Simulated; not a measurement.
The system is LiRh.

```
Rh Li
1.0
     2.65230    0.00000    0.00000
    -1.32615    2.29696    0.00000
     0.00000    0.00000    4.32660
Rh Li
1 1
Direct
  0.66667 0.33333 0.00000
  0.00000 0.00000 0.50000
```

The cell comes from a database or a generator and needn't be the stable form of this composition.

Base run:

| Property | Result |
| --- | --- |
| Program | unnamed code |
| Functional | PBEsol |
| Potentials or basis | all-electron LAPW, scalar-relativistic |
| Cutoff | 285 eV |
| Density cutoff | 1141 eV |
| Basis error allowed | 0.001 eV/atom |
| k mesh | 11 × 11 × 6 |
| Occupations | fermi-dirac, width 0.05 eV |
| Spin | no spin polarisation |

Its results: pressure -2.8 GPa.

Task: The run is repeated on the same cell with these changes: functional from PBEsol to LDA. What comes out?

Result: Pressure -6.7 GPa.

LDA binds more tightly than PBEsol, so the same cell stands under less pressure.

Not every run made on this cell is shown here.

Wall-clock times with 2 atoms in the input: LDA band structure, 19 s; PBEsol band structure, 20 s. They ran on one thread of Arm Neoverse V2. The times give a sense of scale, and aren't a controlled comparison. The hosts were shared, and the program was a development build.
